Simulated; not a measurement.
# LiGeN: from a guess to a relaxed structure

Aim: relax a trial structure of LiGeN and see where it ends.

Computed with an electronic-structure code (DFT PBE, scalar-relativistic, plane waves, PAW, unless a step's input says otherwise).

## Step 1: The starting structure

Symmetry: P-6m2, No. 187, hexagonal system. The conventional cell has a = 3.715 Å, b = 3.715 Å, c = 3.666 Å, α = 90.00°, β = 90.00°, γ = 120.00°. Li (site symmetry -6m2) has 3 Ge at 2.14 Å and 6 N at 2.82 Å as nearest neighbours. Ge (site symmetry -6m2) is surrounded by 3 Li at 2.14 Å and 6 N at 2.82 Å. N (site symmetry -6m2) is surrounded by 6 Li at 2.82 Å and 6 Ge at 2.82 Å.

As a file:

```
CELL_PARAMETERS angstrom
3.71461 0.00000 0.00000
-1.85730 3.21694 0.00000
0.00000 0.00000 3.66640
ATOMIC_POSITIONS crystal
Li 0.33333 0.66667 0.50000
Ge 0.66667 0.33333 0.50000
N 0.00000 0.00000 0.00000
```

The cell is invented: species swapped into a database cell of HoCuSi (P-6m2, No. 187), with N on the Ho sites, Ge on the Si sites and Li on the Cu sites. Its size is a rough estimate.

## Step 2: The guess as it stands, on a coarse mesh

Input file input.yaml:

```yaml
crystal:
  lattice:
    - [3.71460564, 0.0, 0.0]
    - [-1.85730282, 3.21694285, 0.0]
    - [0.0, 0.0, 3.66639811]
  atoms:
    - { symbol: Li, position: [0.33333333, 0.66666667, 0.5] }
    - { symbol: Ge, position: [0.66666667, 0.33333333, 0.5] }
    - { symbol: "N", position: [0.0, 0.0, 0.0] }
basis:
  ecutwfc: 420
kpoints:
  mp_grid: { grid: [6, 6, 6] }
hamiltonian:
  xc: pbe
scf:
  occupations: { method: gaussian, width: 0.1 }
  lower_state_search: "off"
output:
  forces: true
  stress: true
  eigenvalues: true
```

Launch:

```console
> dft run input.yaml --threads 1 --pin off --max-ram 2560MiB --backend cpu --events-out ev --progress --plain --runs-dir out
```

What it wrote, cut to the lines that bear on the results:

```text
Warning: RAYON_NUM_THREADS=1 ignored (pool sized by the plan → 1); use --threads N
[...]
Pseudopotentials: kind: paw
Pseudopotential: Li, paw, valence charge 3, recommended cutoff 420 eV (normal), Li.paw
Pseudopotential: Ge, paw, valence charge 14, recommended cutoff 420 eV (normal), Ge.paw
Pseudopotential: N, paw, valence charge 5, recommended cutoff 420 eV (normal), N.paw
Functional definition: PBE
[...]
Crystal: 3 atoms, lattice volume = 43.812 Å³
Basis set: ecut = 420 eV, 889 PW (Γ), exchange–correlation on 50×50×50 points (8 copies of the dense FFT grid, shifted against one another)
Bands: 15, of which v1, the nominal top of the filled ones, is band 11 counted from 1 (10 counted from 0)
Symmetry: 12 space group operations
[...]
SCF converged after 6 iterations
Free energy (F): -4879.121560 eV
[...]
E sigma→0 (E₀):  -4879.119399 eV
Entropy (-TS):   -0.004321 eV (-1.440 meV/atom)
Fermi energy:    5.779734 eV
[...]
--- Forces (eV/Å), atoms counted from 1 ---
  atom   1  Li     0.00000000    -0.00000000     0.00000000
  atom   2  Ge     0.00000000     0.00000000     0.00000000
  atom   3  N     -0.00000000    -0.00000000     0.00000000
[...]
--- Stress (GPa, compression-positive) ---
       10.627963       0.000000       0.000000
        0.000000      10.627963       0.000000
        0.000000       0.000000     -31.532552
  P = ⅓ Tr σ = -3.4255 GPa (-34.255 kbar)
--- Band table (eV; the first three rows and the last of 28) ---
  k-point 0: bands = ["-40.8565", "-19.2809", "-19.2809", "-19.2371", "-19.2192", "-19.2192", "-7.3183", "-1.2182", "3.8413", "5.1024", "5.1024", "7.7427", "7.7427", "10.2651", "12.6968"]
[...]
```

Wall time 2 s (1 thread of Arm Neoverse V1, shared host); peak memory 0.3 GiB.

The probe gives pressure -3.4 GPa, largest force 0.00 eV/Å, gap on this mesh none (metal). The coarse relaxation is skipped.

## Step 3: Final relaxation

input.yaml: that of step 2 with these lines changed.

```diff
@@ -12,3 +12,3 @@
 kpoints:
-  mp_grid: { grid: [6, 6, 6] }
+  mp_grid: { grid: [12, 12, 12] }
 hamiltonian:
@@ -17,3 +17,2 @@
   occupations: { method: gaussian, width: 0.1 }
-  lower_state_search: "off"
 output:
@@ -22 +21,10 @@
   eigenvalues: true
+  write_density: true
+  write_potential: true
+  elf: true
+  volumetric_format: npy
+relax:
+  adjacent_minimum: "off"
+  f_tol: 0.01
+  max_steps: 80
+  cell: { stress_tol: 0.05 }
```

Launch:

```console
> dft run input.yaml --threads 1 --pin off --max-ram 2560MiB --backend cpu --events-out ev --progress --plain --runs-dir out
```

What it wrote:

```text
Warning: RAYON_NUM_THREADS=1 ignored (pool sized by the plan → 1); use --threads N
Engine: dft, aarch64-unknown-linux-gnu
[... 5 set-up lines as earlier in the session ...]
  parameter kappa = 0.804
  parameter beta = 0.06672455060314922
  exchange = pbe_x(kappa = kappa, mu = beta*pi^2/3)
  correlation = pbe_c(beta = beta)
Crystal: 3 atoms, lattice volume = 43.812 Å³
Basis set: ecut = 420 eV, 889 PW (Γ), exchange–correlation on 50×50×50 points (8 copies of the dense FFT grid, shifted against one another)
Bands: 15, of which v1, the nominal top of the filled ones, is band 11 counted from 1 (10 counted from 0)
[... 1 set-up line as earlier in the session ...]
Space group: P-6m2 (ITA 187), of the structure as read, at distance tolerance 3.5e-5 Å
k-points: 133 of 1728 (time reversal used)
Non-local potential: Li, projectors of the file, l = 0: 3, l = 1: 2, l = 2: 1
Non-local potential: Ge, projectors of the file, l = 0: 2, l = 1: 2, l = 2: 3, l = 3: 1
Non-local potential: N, projectors of the file, l = 0: 2, l = 1: 2, l = 2: 1
PAW form: soft (Blöchl's): semilocal exchange-correlation on the pseudo side does not see the compensation charge
PAW one-centre angular grid: Li, 110 points (default); XC on 64 Gauss nodes
PAW one-centre angular grid: Ge, 590 points (default); XC on 64 Gauss nodes
PAW one-centre angular grid: N, 110 points (default); XC on 64 Gauss nodes
Initial density: superposition of atomic densities (neutral atoms: chi_scale 0, normalization atom), corrected by the library's trained network
Initial wavefunctions: pseudopotential atomic-orbital guess
Functional: x = pbe(κ = 0.804, μ = 0.2195149727645171), c = pbe(β = 0.06672455060314922)
SCF iter   1: F=—  HF=-4879.125120 eV  |F-HF|=—  |Δ(HF+E_count)|=         —  Δρ=3.97e-3  dr2=1.17e-2  ethr=1.77e-3  ⟨swp⟩=5.6  Hψ=9691  notcnv=0
preconditioner: auto → none  [metal: Δε(μ)=0.022 eV  Ē_g=18.389 eV  σ=0.100 eV  W_gap=0.12  n_scr=8 (ndim 8)  ℏωp=25.1 eV  f_vac=0.000  D(μ)=0.45/eV (n_scr^D=0)  sad-step TF]
SCF iter   2: F=—  HF=-4879.124525 eV  |F-HF|=—  |Δ(HF+E_count)|=   5.95e-4  Δρ=3.12e-3  dr2=8.36e-3  ethr=5.32e-5  ⟨swp⟩=1.0  Hψ=3061  notcnv=0
SCF iter   3: F=—  HF=-4879.123750 eV  |F-HF|=—  |Δ(HF+E_count)|=   7.76e-4  Δρ=9.50e-4  dr2=6.14e-4  ethr=3.80e-5  ⟨swp⟩=1.0  Hψ=1995  notcnv=0
SCF iter   4: F=—  HF=-4879.123784 eV  |F-HF|=—  |Δ(HF+E_count)|=   3.44e-5  Δρ=2.04e-4  dr2=8.74e-6  ethr=2.79e-6  ⟨swp⟩=2.1  Hψ=3337  notcnv=0
SCF iter   5: F=—  HF=-4879.123739 eV  |F-HF|=—  |Δ(HF+E_count)|=   4.55e-5  Δρ=6.00e-5  dr2=8.74e-7  ethr=3.97e-8  ⟨swp⟩=2.0  Hψ=3290  notcnv=0
SCF iter   6: F=-4879.123739 eV  HF=-4879.123739 eV  |F-HF|=1.14e-7  |Δ(HF+E_count)|=   1.21e-7  Δρ=1.58e-5  dr2=6.24e-8  ethr=4.55e-10  ⟨swp⟩=8.9  Hψ=15494  notcnv=0
SCF 1 converged in 6 iterations: F = -4879.123739 eV  dr2 = 6.24e-8
relax step   1: F+E_penalty+E_count = -4879.12373892 eV  Δ(F+E_penalty+E_count) = +0.000e0 eV  max|allowed force component| = 1.843e-16 eV/Å  Δτ_max = 0.0000 Å  P = -3.453 GPa  Ω = 43.812 Å³  (6 SCF iters, dr2 threshold 1.00e-7 eV, accepted)
Crystal: 3 atoms, lattice volume = 42.675 Å³
Basis set: ecut = 420 eV, 851 PW (Γ), exchange–correlation on 50×50×50 points (8 copies of the dense FFT grid, shifted against one another)
Initial density: handed on by an earlier stage of this run
Initial wavefunctions: those handed on with the density
iter 1 solved again at ethr=1.77e-4 eV; its pass at ethr=3.10e-3 eV (dr2=3.89e-2 eV) is discarded
SCF iter   1: F=—  HF=-4879.571624 eV  |F-HF|=—  |Δ(HF+E_count)|=         —  Δρ=8.44e-3  dr2=3.92e-2  ethr=1.77e-4  ⟨swp⟩=1.0  Hψ=12245  notcnv=0
preconditioner: auto → none  [metal: Δε(μ)=0.085 eV  Ē_g=18.533 eV  σ=0.100 eV  W_gap=0.45  n_scr=8 (ndim 8)  ℏωp=25.4 eV  f_vac=0.000  D(μ)=0.36/eV (n_scr^D=0)]
SCF iter   2: F=—  HF=-4879.567766 eV  |F-HF|=—  |Δ(HF+E_count)|=   3.86e-3  Δρ=3.84e-3  dr2=8.78e-3  ethr=1.77e-4  ⟨swp⟩=1.0  Hψ=1995  notcnv=0
SCF iter   3: F=—  HF=-4879.566807 eV  |F-HF|=—  |Δ(HF+E_count)|=   9.59e-4  Δρ=4.16e-4  dr2=4.99e-5  ethr=3.99e-5  ⟨swp⟩=1.0  Hψ=1995  notcnv=0
SCF iter   4: F=—  HF=-4879.566817 eV  |F-HF|=—  |Δ(HF+E_count)|=   9.81e-6  Δρ=1.56e-4  dr2=7.75e-6  ethr=2.27e-7  ⟨swp⟩=2.0  Hψ=3327  notcnv=0
SCF iter   5: F=—  HF=-4879.566824 eV  |F-HF|=—  |Δ(HF+E_count)|=   7.35e-6  Δρ=4.18e-5  dr2=3.59e-7  ethr=3.52e-8  ⟨swp⟩=2.0  Hψ=3291  notcnv=0
SCF iter   6: F=-4879.566825 eV  HF=-4879.566825 eV  |F-HF|=8.56e-9  |Δ(HF+E_count)|=   1.20e-6  Δρ=4.11e-6  dr2=4.11e-9  ethr=1.36e-9  ⟨swp⟩=8.9  Hψ=13164  notcnv=0
SCF 2 converged in 6 iterations: F = -4879.566825 eV  dr2 = 4.11e-9
relax step   2: F+E_penalty+E_count = -4879.56682531 eV  Δ(F+E_penalty+E_count) = -4.431e-1 eV  max|allowed force component| = 2.282e-16 eV/Å  Δτ_max = 0.0000 Å  P = -3.854 GPa  Ω = 42.675 Å³  energy of the carried Pulay correction = +1.516e-3 eV  (6 SCF iters, dr2 threshold 3.00e-7 eV, accepted)
Crystal: 3 atoms, lattice volume = 41.274 Å³
Basis set: ecut = 420 eV, 827 PW (Γ), exchange–correlation on 50×50×50 points (8 copies of the dense FFT grid, shifted against one another)
iter 1 solved again at ethr=7.98e-5 eV; its pass at ethr=3.10e-3 eV (dr2=1.75e-2 eV) is discarded
SCF iter   1: F=—  HF=-4879.909212 eV  |F-HF|=—  |Δ(HF+E_count)|=         —  Δρ=6.82e-3  dr2=1.79e-2  ethr=7.98e-5  ⟨swp⟩=2.0  Hψ=12487  notcnv=0
preconditioner: auto → none  [metal: Δε(μ)=0.066 eV  Ē_g=18.641 eV  σ=0.100 eV  W_gap=0.34  n_scr=8 (ndim 8)  ℏωp=25.8 eV  f_vac=0.000  D(μ)=0.31/eV (n_scr^D=0)]
SCF iter   2: F=—  HF=-4879.907257 eV  |F-HF|=—  |Δ(HF+E_count)|=   1.95e-3  Δρ=3.03e-3  dr2=4.01e-3  ethr=7.98e-5  ⟨swp⟩=1.0  Hψ=1995  notcnv=0
SCF iter   3: F=—  HF=-4879.906819 eV  |F-HF|=—  |Δ(HF+E_count)|=   4.37e-4  Δρ=4.27e-4  dr2=4.72e-5  ethr=1.82e-5  ⟨swp⟩=1.2  Hψ=2056  notcnv=0
SCF iter   4: F=—  HF=-4879.906802 eV  |F-HF|=—  |Δ(HF+E_count)|=   1.77e-5  Δρ=1.56e-4  dr2=9.98e-6  ethr=2.15e-7  ⟨swp⟩=2.0  Hψ=3286  notcnv=0
SCF iter   5: F=—  HF=-4879.906807 eV  |F-HF|=—  |Δ(HF+E_count)|=   4.90e-6  Δρ=4.19e-5  dr2=4.92e-7  ethr=4.54e-8  ⟨swp⟩=2.9  Hψ=3487  notcnv=0
SCF iter   6: F=-4879.906807 eV  HF=-4879.906807 eV  |F-HF|=1.60e-8  |Δ(HF+E_count)|=   7.43e-7  Δρ=5.71e-6  dr2=6.45e-9  ethr=1.36e-9  ⟨swp⟩=9.0  Hψ=14538  notcnv=0
SCF 3 converged in 6 iterations: F = -4879.906807 eV  dr2 = 6.45e-9
relax step   3: F+E_penalty+E_count = -4879.90680738 eV  Δ(F+E_penalty+E_count) = -3.400e-1 eV  max|allowed force component| = 1.912e-16 eV/Å  Δτ_max = 0.0000 Å  P = -3.424 GPa  Ω = 41.274 Å³  energy of the carried Pulay correction = +3.458e-3 eV  (6 SCF iters, dr2 threshold 3.00e-7 eV, accepted)
[... from here on, the SCF cycles and remarks between the steps are left out ...]
relax step   4: F+E_penalty+E_count = -4880.12891155 eV  Δ(F+E_penalty+E_count) = -2.221e-1 eV  max|allowed force component| = 2.035e-16 eV/Å  Δτ_max = 0.0000 Å  P = -2.112 GPa  Ω = 39.693 Å³  energy of the carried Pulay correction = +5.740e-3 eV  (6 SCF iters, dr2 threshold 3.00e-7 eV, accepted)
relax step   5: F+E_penalty+E_count = -4880.22075194 eV  Δ(F+E_penalty+E_count) = -9.184e-2 eV  max|allowed force component| = 6.291e-16 eV/Å  Δτ_max = 0.0000 Å  P = +0.492 GPa  Ω = 37.953 Å³  energy of the carried Pulay correction = +8.363e-3 eV  (6 SCF iters, dr2 threshold 3.00e-7 eV, accepted)
relax step   6: F+E_penalty+E_count = -4880.22468076 eV  Δ(F+E_penalty+E_count) = -3.929e-3 eV  max|allowed force component| = 9.869e-17 eV/Å  Δτ_max = 0.0000 Å  P = +0.059 GPa  Ω = 38.193 Å³  energy of the carried Pulay correction = +7.980e-3 eV  (6 SCF iters, dr2 threshold 3.00e-7 eV, accepted)
relax step   7: F+E_penalty+E_count = -4880.22594564 eV  Δ(F+E_penalty+E_count) = -1.265e-3 eV  max|allowed force component| = 3.269e-16 eV/Å  Δτ_max = 0.0000 Å  P = -0.005 GPa  Ω = 38.232 Å³  energy of the carried Pulay correction = +7.910e-3 eV  (6 SCF iters, dr2 threshold 3.00e-7 eV, accepted)
relax step   8: F+E_penalty+E_count = -4880.22595919 eV  Δ(F+E_penalty+E_count) = -1.355e-5 eV  max|allowed force component| = 4.318e-16 eV/Å  Δτ_max = 0.0000 Å  P = -0.000 GPa  Ω = 38.229 Å³  energy of the carried Pulay correction = +7.915e-3 eV  (6 SCF iters, accepted)
relax step   9: F+E_penalty+E_count = -4880.22720003 eV  Δ(F+E_penalty+E_count) = -1.241e-3 eV  max|allowed force component| = 4.379e-16 eV/Å  Δτ_max = 0.0000 Å  P = +0.033 GPa  Ω = 38.229 Å³  stress off target by 2.11e-1 GPa  SCF on the basis re-selected at this cell (its energy is not comparable with the rows above)  (7 SCF iters)
relax step  10: F+E_penalty+E_count = -4880.22723606 eV  Δ(F+E_penalty+E_count) = -3.604e-5 eV  max|allowed force component| = 3.639e-16 eV/Å  Δτ_max = 0.0000 Å  P = -0.032 GPa  Ω = 38.267 Å³  energy of the carried Pulay correction = -4.818e-5 eV  (6 SCF iters, dr2 threshold 1.11e-7 eV, accepted)
relax step  11: F+E_penalty+E_count = -4880.22728564 eV  Δ(F+E_penalty+E_count) = -4.957e-5 eV  max|allowed force component| = 3.146e-16 eV/Å  Δτ_max = 0.0000 Å  P = -0.030 GPa  Ω = 38.267 Å³  stress off target by 5.16e-2 GPa  SCF on the basis re-selected at this cell (its energy is not comparable with the rows above)  (6 SCF iters)
relax step  12: F+E_penalty+E_count = -4880.22731725 eV  Δ(F+E_penalty+E_count) = -3.161e-5 eV  max|allowed force component| = 3.331e-16 eV/Å  Δτ_max = 0.0000 Å  P = +0.005 GPa  Ω = 38.248 Å³  energy of the carried Pulay correction = +2.954e-5 eV  (6 SCF iters, accepted)
iter 1 solved again at ethr=2.06e-7 eV; its pass at ethr=3.10e-3 eV (dr2=4.52e-5 eV) is discarded
SCF iter   1: F=—  HF=-4880.227326 eV  |F-HF|=—  |Δ(HF+E_count)|=         —  Δρ=3.27e-6  dr2=3.86e-9  ethr=2.06e-7  ⟨swp⟩=3.0  Hψ=14110  notcnv=0
eigensolver tolerance schedule: the retry pair's looser diagonalisation over-reported the residual by 11710.22 of it (diagonalisation noise at 3.47 of the residual, at the tolerance the schedule requests for it); recorded, not acted on — ethr = c·dr2/N_el stays at c = 1.0e-1
preconditioner: auto → none  [metal: Δε(μ)=0.029 eV  Ē_g=18.818 eV  σ=0.100 eV  W_gap=0.16  n_scr=8 (ndim 8)  ℏωp=26.9 eV  f_vac=0.000  D(μ)=0.79/eV (n_scr^D=6)]
SCF iter   2: F=—  HF=-4880.227297 eV  |F-HF|=—  |Δ(HF+E_count)|=   2.92e-5  Δρ=2.21e-6  dr2=1.88e-9  ethr=1.75e-11  ⟨swp⟩=3.0  Hψ=4378  notcnv=0
SCF iter   3: F=—  HF=-4880.227297 eV  |F-HF|=—  |Δ(HF+E_count)|=  3.64e-11  Δρ=1.49e-6  dr2=8.02e-10  ethr=8.54e-12  ⟨swp⟩=1.0  Hψ=1995  notcnv=0
SCF iter   4: F=—  HF=-4880.227297 eV  |F-HF|=—  |Δ(HF+E_count)|=  1.29e-10  Δρ=3.51e-7  dr2=4.71e-11  ethr=3.65e-12  ⟨swp⟩=1.1  Hψ=2066  notcnv=0
iter 5 did not close the SCF: its close was put off for the readings that it lacked (scf_convergence_deferred on its scf_iter line)
SCF iter   5: F=-4880.227297 eV  HF=-4880.227297 eV  |F-HF|=9.09e-13  |Δ(HF+E_count)|=  1.09e-11  Δρ=7.17e-8  dr2=1.56e-12  ethr=1.00e-12  ⟨swp⟩=1.0  Hψ=1995  notcnv=0
SCF iter   6: F=-4880.227297 eV  HF=-4880.227297 eV  |F-HF|=2.73e-12  |Δ(HF+E_count)|=  2.73e-12  Δρ=4.21e-8  dr2=8.23e-13  ethr=1.00e-12  ⟨swp⟩=3.0  Hψ=7213  notcnv=0
SCF 13 converged in 6 iterations: F = -4880.227297 eV  dr2 = 8.23e-13
relax step  13: F+E_penalty+E_count = -4880.22729667 eV  Δ(F+E_penalty+E_count) = +2.058e-5 eV  max|allowed force component| = 3.146e-16 eV/Å  Δτ_max = 0.0000 Å  P = +0.004 GPa  Ω = 38.248 Å³  stress off target by 5.53e-3 GPa  SCF on the basis re-selected at this cell (its energy is not comparable with the rows above)  (6 SCF iters)
basis re-selected at this cell: Δ(F+E_penalty+E_count) = +2.058e-5 eV, ΔP = -0.001 GPa vs the last step (what re-selecting the basis moved, of the pressure what is left beyond the Pulay correction that the steps carried, after the strain that the cell walked since its last selection, with what the two solves' SCF thresholds leave and, on support functions, any second-order correction that the steps lacked; it is no measure of the basis error at this ecutwfc). This SCF's stress stands 5.53e-3 GPa from its target on what of the cell is left free (relax.cell.stress_tol is 5.00e-2 GPa) and its largest allowed force component is 3.15e-16 eV/Å (relax.f_tol is 1.00e-2 eV/Å): within both
SCF converged after 6 iterations
Free energy (F): -4880.227297 eV
Harris-Foulkes:  -4880.227297 eV  (|F-HF|=2.73e-12)
Internal energy: -4880.223347 eV  (E = F + TS)
E sigma→0 (E₀):  -4880.225322 eV
Entropy (-TS):   -0.003949 eV (-1.316 meV/atom)
Fermi energy:    8.161232 eV
--- Per-component energies (eV) ---
  E_band       = -229.219748
  E_kinetic    = 254.310355
  E_local      = -2605.748016  (includes V_loc(G=0)·N_el)
  E_nonlocal   = 427.095740
  E_hartree    = 1089.899165
  E_xc         = -144.803959
  E_vxc        = -152.398278  (∫ρ·V_xc dr)
  E_paw        = -2160.809663  (= ΣΔE_a)
  E_vpaw       = -332.278270  (= ΣTr[D̂ρ^β])
  E_aug_tail   = 0.000396  (compensation charges beyond the density's cutoff)
  E_ewald      = -1740.167365
  E_smearing   = -0.003949  (= −TS)
  E_closure    = -0.000000  (closes the sum)
  Σ components = -4880.227297   (vs F -4880.227297, Δ=0.00e0)
--- Forces (eV/Å), atoms counted from 1 ---
  atom   1  Li     0.00000000    -0.00000000    -0.00000000
  atom   2  Ge     0.00000000     0.00000000     0.00000000
  atom   3  N     -0.00000000    -0.00000000    -0.00000000
  max |Σ_I F_I| component: 1.67e-16 eV/Å
--- Stress (GPa, compression-positive) ---
        0.002989      -0.000000      -0.000000
        0.000000       0.002989      -0.000000
       -0.000000      -0.000000       0.005531
  P = ⅓ Tr σ = 0.0038 GPa (0.038 kbar)
--- Band table (eV; the first three rows and the last of 133) ---
  k-point 0: bands = ["-39.0138", "-17.3722", "-17.3420", "-17.3420", "-17.2802", "-17.2802", "-6.4705", "0.6835", "5.4904", "5.4904", "7.7163", "8.4710", "8.4710", "14.8601", "14.9491"]
  k-point 1: bands = ["-39.0131", "-17.3649", "-17.3417", "-17.3417", "-17.2828", "-17.2828", "-6.3906", "0.6850", "5.5644", "5.5644", "7.4299", "8.5550", "8.5550", "13.6514", "15.0299"]
  k-point 2: bands = ["-39.0112", "-17.3450", "-17.3407", "-17.3407", "-17.2899", "-17.2899", "-6.1581", "0.6599", "5.7762", "5.7762", "6.7611", "8.7971", "8.7971", "12.0944", "15.0173"]
  k-point 132: bands = ["-39.0019", "-17.3319", "-17.3272", "-17.3242", "-17.3225", "-17.2620", "-4.2759", "1.2007", "3.3851", "3.4488", "5.2444", "8.0833", "10.2019", "11.4860", "13.1320"]
--- Relaxed structure (10 steps of the walk, 10 accepted, 3 SCFs on fresh bases) ---
  F+E_penalty+E_count = -4880.22729667 eV   max|allowed force component| = 3.146e-16 eV/Å   (the final SCF, on the basis selected at the relaxed cell)
  cell:  # Å, volume = 38.2484 Å³
    - [3.896041310609186, -8.556038318668949e-33, 0.0]
    - [-1.948020655304593, 3.3740707491811737, 0.0]
    - [0.0, 0.0, 2.9096184151079245]
  atoms:
    - { symbol: Li, position: [0.3333333333333333, 0.6666666666666666, 0.5] }
    - { symbol: Ge, position: [0.6666666666666666, 0.3333333333333333, 0.5] }
    - { symbol: N, position: [-1.4067777716411938e-33, -2.467905581873654e-33, 0.0] }
```

Run time: 2.2 min. Hardware: 1 thread of Arm Neoverse V1, shared host; peak memory 0.41 GiB.

Relaxation path:

| step | E - E(step 1) (eV/cell) | largest force component (eV/Å) | pressure (GPa) | volume (Å³) |
| --- | --- | --- | --- | --- |
| 1 | 0.0000 | 0.0000 | -3.45 | 43.81 |
| 2 | -0.4431 | 0.0000 | -3.85 | 42.68 |
| 3 | -0.7831 | 0.0000 | -3.42 | 41.27 |
| 4 | -1.0052 | 0.0000 | -2.11 | 39.69 |
| 5 | -1.0970 | 0.0000 | 0.49 | 37.95 |
| 6 | -1.1009 | 0.0000 | 0.06 | 38.19 |
| 7 | -1.1022 | 0.0000 | 0.00 | 38.23 |
| 8 | -1.1022 | 0.0000 | 0.00 | 38.23 |
| 9 | -1.1035 | 0.0000 | 0.03 | 38.23 |
| 10 | -1.1035 | 0.0000 | -0.03 | 38.27 |
| 11 | -1.1035 | 0.0000 | -0.03 | 38.27 |
| 12 | -1.1036 | 0.0000 | 0.00 | 38.25 |
| 13 | -1.1036 | 0.0000 | 0.00 | 38.25 |

Step 1 is the start. Steps 9, 11, 13 each repeat the geometry before them on a plane-wave basis chosen anew, so the energy can jump there without any move.

|  | before | after | change |
| --- | --- | --- | --- |
| a (Å) | 3.715 | 3.896 | +4.9 % |
| b (Å) | 3.715 | 3.896 | +4.9 % |
| c (Å) | 3.666 | 2.910 | -20.6 % |
| volume (Å³/atom) | 14.60 | 12.75 | -12.7 % |
| shortest distance (Å) | 2.145 | 2.249 | +4.9 % |
| space group (0.01 Å) | P-6m2 | P-6m2 | same |

Forces and stress were held to the start's 12 operations: a distortion of lower symmetry was not tested.

Density in a lattice plane of the grid's cell (edges 3.90 and 3.90 Å, at 0.500 of the third edge), which holds Li and Ge.

Ten even steps from '0' (0.08 e/Å³) to '9' (43.57 e/Å³):
```
000000000000000000000000
000000000000000000000000
000000000000000000000000
000000000000000000000000
000000000000000000000000
000000011110000000000000
000000011100000000000000
000000011000000000000000
000000000000000000000000
000000000000000000000000
000000000000000011110000
000000000000001256410000
000000000000003799410000
000000000000014885100000
000000000000013431000000
000000000000001100000000
000000000000000000000000
000000000000000000000000
000000000000000000000000
000000000000000000000000
```
Columns run along the first of these edges and rows up along the second, over one cell in 24 and 20 even steps from the bottom left corner. Atoms in the plane (fractional): Li at (0.33, 0.67), Ge at (0.67, 0.33).

ELF in the same plane.

Ten even steps from ' ' (0.00) to '@' (0.98):
```
        ......::::------------::::......        
      ............          ..........          
  ........                        ......        
........      ..--====--          ..............
......      ::**%%@@@@**..      ....::::::::::::
--::..    ::##@@@@@@@@**..    ..::--------------
==--..  ..==@@@@@@@@##--    ::--======----======
++--..  ::++@@@@@@##--    ::====================
++--..  ..==####++::  ..--==++======----========
++--..    ......    ..--++++====--::::::--====++
++--..            ::--++++==--::..    ..::--==++
++--..        ..::==++====--..        ..::--==++
==::....    ..::--======--::    ..    ..--======
--::..........::--======::..          ::--======
............::----====--::          ::--====----
....    ....::----====--::......::::--====--::..
        ....::----======----------======--::....
        ....::----====================--::....  
        ....::----======++++++======--::....    
        ......::====++++++++++====--......      
```
Columns run along the first of these edges and rows up along the second, over one cell in 24 and 20 even steps from the bottom left corner. Atoms in the plane (fractional): Li at (0.33, 0.67), Ge at (0.67, 0.33).

Both are smooth fields of the valence electrons: close to the nuclei they are not physical.

The highest ELF values outside the cores: 0.85 in the shell around N, 0.6 Å from N; 0.52 on the Ge–Li line, 1.1 Å from Ge.

(Continued in part 2 of 2.)
